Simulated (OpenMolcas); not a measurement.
# APF/def2-QZVP (RICD fitting, core potential) run of IBr (iodine monobromide)

Aim: the vertical ionisation energy of IBr (iodine monobromide) at APF/def2-QZVP (RICD fitting, core potential), from 2 runs. 

The results are computed with OpenMolcas 26.06.

**Experimental background.**

From NIST CCCBDB, for the gas: dipole moment 0.74 D.

The runs below are set against these values where they give the same quantity.

## Step 1: Starting point

IBr: 2 atoms, total charge 0, spin state singlet. As SMILES, `BrI`. The coordinates come from a PBE0-D4/def2-TZVP relaxation.

Bond lengths: Br1–I2 2.464 Å.

## Step 2: The energy at APF/def2-QZVP (RICD fitting, core potential)

The input, input.xyz:

```xyz
2

Br     0.000000     0.000000    -0.002890
I      0.000000     0.000000     2.460860
```

The input, job.input:

```
&GATEWAY
BasLib = $CurrDir
Coord = input.xyz
Basis = def2-QZVP
Group = NoSym
RICD
&SEWARD
&SCF
KSDFT = HYB_GGA_XC_APF
PrOrbitals = 1 1
```

The basis set def2-QZVP is read from a file made from the Basis Set Exchange's data (not shown).

The run is started by

```
export MOLCAS_MEM=1860
pymolcas job.input > job.log
```

The program printed:

```text
--- Start Module: gateway ---
[...]
--- Stop Module: gateway /rc=_RC_ALL_IS_WELL_ ---
[...]
--- Start Module: seward ---
[...]
      Basis functions          157
[...]
--- Stop Module: seward /rc=_RC_ALL_IS_WELL_ ---
[...]
--- Start Module: scf ---
[...]
       Convergence after  12 Iterations
[...]
::    Total KS-DFT energy                           -2871.8193374427
[...]
      Total spin, S                                     0.0000000000
[...]
      Total electronic charge=   60.000000
      Total            charge=   -0.000000
[...]
      Dipole Moment (debye):
      Origin of the operator (angstrom)=    0.0000    0.0000    1.5162
                   X= -2.4253E-14               Y= -6.6294E-16               Z=  6.8471E-01           Total=  6.8471E-01
      Quadrupole Moment (debye*angstrom):
[...]
--- Stop Module: scf /rc=_RC_ALL_IS_WELL_ ---
[...]
```

Wall time 30 s (1 thread of Arm Neoverse V1, shared host); peak memory 0.32 GiB.

## Step 3: The doublet cation, same level

input.xyz is that of step 2.

The input, job.inp:

```
&GATEWAY
 BasLib
 $CurrDir
 Coord
 input.xyz
 Basis
 def2-QZVP
 Group
 NoSym
 RICD

&SEWARD

&SCF
 UHF
 Charge
 1
 Spin
 2
 KSDFT
 HYB_GGA_XC_APF
 PrOrbitals
 1 1
```

The basis set def2-QZVP is read from a file made from the Basis Set Exchange's data (not shown).

The run is started by

```
export MOLCAS_MEM=1860
pymolcas job.inp > job.log
```

The program printed:

```text
--- Start Module: gateway ---
[...]
--- Stop Module: gateway /rc=_RC_ALL_IS_WELL_ ---
[...]
--- Start Module: seward ---
[...]
      Basis functions          157
[...]
--- Stop Module: seward /rc=_RC_ALL_IS_WELL_ ---
[...]
--- Start Module: scf ---
[...]
       Convergence after  24 Iterations
[...]
::    Total KS-DFT energy                           -2871.4543126465
[...]
      Total spin, S                                     0.5020251273
[...]
      Total electronic charge=   59.000000
      Total            charge=    1.000000
[...]
      Dipole Moment (debye):
      Origin of the operator (angstrom)=    0.0000    0.0000    1.5162
                   X=  6.7194E-15               Y= -8.7254E-15               Z=  6.6806E-01           Total=  6.6806E-01
      Center of Charge (angstrom)
[...]
--- Stop Module: scf /rc=_RC_ALL_IS_WELL_ ---
[...]
```

It took 61 s on 1 thread of Arm Neoverse V1, shared host; peak memory 0.32 GiB.

## Step 4: Summary of results

At APF/def2-QZVP (RICD fitting, core potential):

| quantity | value |
| --- | --- |
| singlet IBr: total energy | -2871.81934 Eh |
| singlet IBr: dipole moment | 0.68 D |
| singlet IBr: HOMO energy | -7.59 eV |
| singlet IBr: LUMO energy | -3.65 eV |
| singlet IBr: HOMO–LUMO gap | 3.93 eV |
| doublet cation: total energy | -2871.45431 Eh |
| doublet cation: HOMO energy (highest over α and β) | -14.10 eV |
| doublet cation: LUMO energy (lowest over α and β) | -12.29 eV |
| doublet cation: ⟨S²⟩ | 0.754 |
| vertical ionisation energy (to the doublet cation) | 9.933 eV |

In words: Removing an electron at fixed nuclei costs 9.93 eV (229 kcal/mol). The negative HOMO energy of the first species, 7.59 eV, lies 2.35 eV below that difference. At APF/def2-QZVP: Experiment gives 0.74 D for the dipole moment (NIST CCCBDB), so the computed value is 0.06 D (7 %) too low.
